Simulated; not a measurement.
# H2Br (doublet): one geometry, many settings at distance H1–H2 along a hydrogen transfer = 0.745 Å

Aim: run H2Br (doublet) at one geometry under a spread of methods and options, and see what each costs and gives.

Computed with an electronic-structure code, Gaussian basis. Level: the settings change from run to run.

7 further runs of the same task are left out: 1 for a mislabelled method, 4 that didn't finish, 2 set aside as unsound or not needed.

**1. What is computed**

The geometry derives from fragments relaxed apart (PBE0/def2-TZVP) and kept rigid, so it is no stationary point. A hydrogen atom is moved between rigid fragments. No spin-orbit coupling is included. The filled d shell of Br may be among the frozen orbitals whatever the setting's name suggests; the logs give the count.

3 atoms, charge 0, spin multiplicity 2.

Atoms are counted from 1 here; the program's logs count them from 0.

Bond lengths: H1–H2 0.745 Å.

**2. BCCD(T) on ROHF/aug-cc-pVDZ**

in.yaml reads:

```yaml
crystal:
  periodic: [false, false, false]
  atoms:
    - {symbol: H, position_ang: [0.000000, 0.000000, -1.208000]}
    - {symbol: H, position_ang: [0.000000, 0.000000, -0.463000]}
    - {symbol: Br, position_ang: [0.000000, 0.000000, 1.671000]}
basis:
  gaussian: {orbitals: aug-cc-pVDZ}
magnetization: {spin_polarized: false, initial_magnetization: 1}
correlation: {method: bccd_t, electrons: outside_noble_gas}
accuracy: high
scf: {lower_state_search: full}
```

Run with:

```
dft run in.yaml --threads 1 --pin off --events-out ev --progress --plain --max-ram 2393MiB
```

Output (excerpt; [...] marks lines left out):

```text
Functional definition: HF
  name "HF"
  cite "Fock, Z. Phys. 61, 126 (1930) doi:10.1007/BF01340294"
  parent pbe
[...]
903 factors; integrals over basis functions are off by at most 4.3e-9 eV
[...]
mean field -70028.07880058 eV, -2573.4844291846 hartree, gradient 1.2e-8 eV, S^2 0.750000; 10 other end points of the search recorded, 0 dependent functions left out
[...]
determinant -70028.07880058 eV, -2573.4844291846 hartree, with singles and doubles -70032.39931357 eV, -2573.6432051084 hartree
determinant -70027.84209894 eV, -2573.4757305597 hartree, with singles and doubles -70032.12627366 eV, -2573.6331710769 hartree
determinant -70028.07880058 eV, -2573.4844291846 hartree, with singles and doubles -70032.38858745 eV, -2573.6428109309 hartree
determinant -70027.84209894 eV, -2573.4757305597 hartree, with singles and doubles -70032.11286733 eV, -2573.6326784033 hartree
[...]
14 core orbitals not correlated: weight in the atoms' cores, before any rotation towards them, 1.000 or more for the frozen orbitals, at most 0.000 for the correlated occupied ones
reference -70028.07880058 eV, -2573.4844291846 hartree; 5, 4 occupied and 35, 36 virtual orbitals, 903 factors
second order -3.62129159 eV of doubles, -0.06974176 eV of singles
cycle   1  -4.31055324 eV  change   -7.7e-4 eV  update   2.1e-3
[...]
cycle  17  -4.30941955 eV  change   4.8e-10 eV  update   1.1e-9
perturbative correction -0.06650728 eV, -0.0024440973 hartree
Total energy: -70032.45472740 eV, -2573.6452415294 hartree
```

It took 8.5 s on 1 thread of Arm Neoverse V1, shared host.

From the report: correlation -4.3759 eV; largest double amplitude 0.03.

**3. HF/6-31G***

in.yaml reads:

```yaml
crystal:
  periodic: [false, false, false]
  atoms:
    - {symbol: H, position_ang: [0.000000, 0.000000, -1.208000]}
    - {symbol: H, position_ang: [0.000000, 0.000000, -0.463000]}
    - {symbol: Br, position_ang: [0.000000, 0.000000, 1.671000]}
basis:
  gaussian: {orbitals: "6-31G*"}
magnetization: {spin_polarized: false, initial_magnetization: 1}
hamiltonian: {xc: hf}
output: {orbitals: {seedname: orbitals}}
```

The command is unchanged.

Output:

```text
Functional definition: HF
  name "HF"
  cite "Fock, Z. Phys. 61, 126 (1930) doi:10.1007/BF01340294"
  parent pbe
  exchange = exact_x
  correlation = 0
395 factors; integrals over basis functions are off by at most 1.1e-3 eV
mean field evaluation 1: about -70019.6600 eV, gradient 6.9e0 eV
mean field evaluation 2: about -70019.6683 eV, gradient 6.9e0 eV
mean field evaluation 4: about -70020.3138 eV, gradient 1.1e0 eV
mean field evaluation 8: about -70020.3203 eV, gradient 2.9e-1 eV
mean field evaluation 16: about -70019.8275 eV, gradient 7.5e0 eV
mean field evaluation 32: about -70020.1955 eV, gradient 8.8e-1 eV
mean field evaluation 64: about -70019.9167 eV, gradient 5.6e0 eV
mean field -70020.32081158 eV, -2573.1993283475 hartree, gradient 1.3e-5 eV, S^2 0.750000; 2 other end points of the search recorded, 0 dependent functions left out
reference -70020.32081158 eV, -2573.1993283475 hartree; 19, 18 occupied and 20, 21 virtual orbitals, 395 factors
Total energy: -70020.32081158 eV, -2573.1993283475 hartree
```

Wall time 0.6 s (1 thread of Arm Neoverse V1, shared host).

**4. CCSD(T)/def2-mTZVP**

in.yaml reads:

```yaml
crystal:
  periodic: [false, false, false]
  atoms:
    - {symbol: H, position_ang: [0.000000, 0.000000, -1.208000]}
    - {symbol: H, position_ang: [0.000000, 0.000000, -0.463000]}
    - {symbol: Br, position_ang: [0.000000, 0.000000, 1.671000]}
basis:
  gaussian: {orbitals: def2-mTZVP}
magnetization: {spin_polarized: true, initial_magnetization: 1}
hamiltonian: {xc: {name: B3LYP}}
correlation: {method: ccsd_t, electrons: outside_noble_gas}
accuracy: high
```

Same command.

Output (excerpt; [...] marks lines left out):

```text
Functional definition: B3LYP
  name "B3LYP"
  cite "Stephens, Devlin, Chabalowski & Frisch, J. Phys. Chem. 98, 11623 (1994) doi:10.1021/j100096a001"
  cite "Becke, Phys. Rev. A 38, 3098 (1988) doi:10.1103/PhysRevA.38.3098"
  cite "Lee, Yang & Parr, Phys. Rev. B 37, 785 (1988) doi:10.1103/PhysRevB.37.785"
  cite "Vosko, Wilk & Nusair, Can. J. Phys. 58, 1200 (1980) doi:10.1139/p80-159"
[...]
631 factors; integrals over basis functions are off by at most 4.8e-9 eV
[...]
mean field -70077.85241223 eV, -2575.3135756751 hartree, gradient 4.4e-8 eV, S^2 0.752682; 4 other end points of the search recorded, 0 dependent functions left out
14 core orbitals not correlated: weight in the atoms' cores, before any rotation towards them, 1.000 or more for the frozen orbitals, at most 0.000 for the correlated occupied ones
reference -70028.45965474 eV, -2573.4984253169 hartree; 5, 4 occupied and 23, 24 virtual orbitals, 631 factors
second order -3.56935584 eV of doubles, -0.16348766 eV of singles
cycle   1  -4.11602854 eV  change   -3.9e-1 eV  update   4.1e-2
[...]
cycle  19  -4.25315334 eV  change   3.5e-10 eV  update  6.9e-10
perturbative correction -0.06578648 eV, -0.0024176086 hartree
Total energy: -70032.77859457 eV, -2573.6571434281 hartree
```

Wall time 5.5 s (1 thread of Arm Neoverse V1, shared host).

From the report: ⟨S²⟩ of the determinant 0.753 (pure doublet: 0.75); correlation -4.3189 eV; T1 0.019; largest double amplitude 0.04. The orbitals are Kohn-Sham ones, so correlation energy and T1 don't compare with those on Hartree-Fock orbitals.

**5. CCSDT on ROHF/aug-cc-pVDZ**

in.yaml reads:

```yaml
crystal:
  periodic: [false, false, false]
  atoms:
    - {symbol: H, position_ang: [0.000000, 0.000000, -1.208000]}
    - {symbol: H, position_ang: [0.000000, 0.000000, -0.463000]}
    - {symbol: Br, position_ang: [0.000000, 0.000000, 1.671000]}
basis:
  gaussian: {orbitals: aug-cc-pVDZ}
magnetization: {spin_polarized: false, initial_magnetization: 1}
correlation: {method: ccsdt, electrons: outside_noble_gas}
output: {forces: true}
```

The command is unchanged.

Output (excerpt; [...] marks lines left out):

```text
Functional definition: HF
  name "HF"
  cite "Fock, Z. Phys. 61, 126 (1930) doi:10.1007/BF01340294"
  parent pbe
[...]
882 factors; integrals over basis functions are off by at most 1.9e-7 eV
[...]
mean field -70028.07880055 eV, -2573.4844291835 hartree, gradient 3.9e-7 eV, S^2 0.750000; 7 other end points of the search recorded, 0 dependent functions left out
[...]
determinant -70028.07880055 eV, -2573.4844291835 hartree, with singles and doubles -70032.39931291 eV, -2573.6432050843 hartree
determinant -70027.84209891 eV, -2573.4757305586 hartree, with singles and doubles -70032.12627350 eV, -2573.6331710708 hartree
determinant -70028.07880055 eV, -2573.4844291835 hartree, with singles and doubles -70032.38858746 eV, -2573.6428109314 hartree
determinant -70027.84209891 eV, -2573.4757305586 hartree, with singles and doubles -70032.11286741 eV, -2573.6326784064 hartree
14 core orbitals not correlated: weight in the atoms' cores, before any rotation towards them, 1.000 or more for the frozen orbitals, at most 0.000 for the correlated occupied ones
reference -70028.07880055 eV, -2573.4844291835 hartree; 5, 4 occupied and 35, 36 virtual orbitals, 882 factors
second order -3.62129158 eV of doubles, -0.06974176 eV of singles
cycle   1  -4.16350657 eV  change   -4.7e-1 eV  update   4.9e-2
[...]
cycle  16  -4.38643332 eV  change    1.0e-7 eV  update   6.4e-8
[...]
Total energy: -70032.46523387 eV, -2573.6456276350 hartree
Atom 0 at     0.000000     0.000000    -1.208000 Å, force     0.000000     0.000000    -0.919818 eV/Å
Atom 1 at     0.000000     0.000000    -0.463000 Å, force     0.000000    -0.000000     0.434613 eV/Å
Atom 2 at     0.000000     0.000000     1.671000 Å, force    -0.000000    -0.000000     0.485205 eV/Å
Dipole moment:    -0.000000    -0.000000    -0.071951 e Å
```

It took 89 s on 1 thread of Arm Neoverse V1, shared host; peak memory 0.97 GiB.

From the report: correlation -4.3864 eV; T1 0.015; largest double amplitude 0.03.

**6. The runs in one table**

```
                                 level         correlated  functions  energy (eV)   time
           BCCD(T) on ROHF/aug-cc-pVDZ  outside noble gas         54  -70032.4547  8.5 s
                             HF/6-31G*                            39  -70020.3208  0.6 s
CCSD(T)/def2-mTZVP (on B3LYP orbitals)  outside noble gas         42  -70032.7786  5.5 s
             CCSDT on ROHF/aug-cc-pVDZ  outside noble gas         54  -70032.4652   89 s
```

**7. Results**

| quantity | value |
| --- | --- |
| runs | 4 |
| quickest | HF/6-31G*, 0.6 s |
| slowest | CCSDT on ROHF/aug-cc-pVDZ, 89 s |

**Reading.** Total energies in different bases, with other cores or another treatment of relativity can't be set against each other. CCSDT on ROHF/aug-cc-pVDZ took 148 times as long as HF/6-31G*; the jobs differ in more than the method.
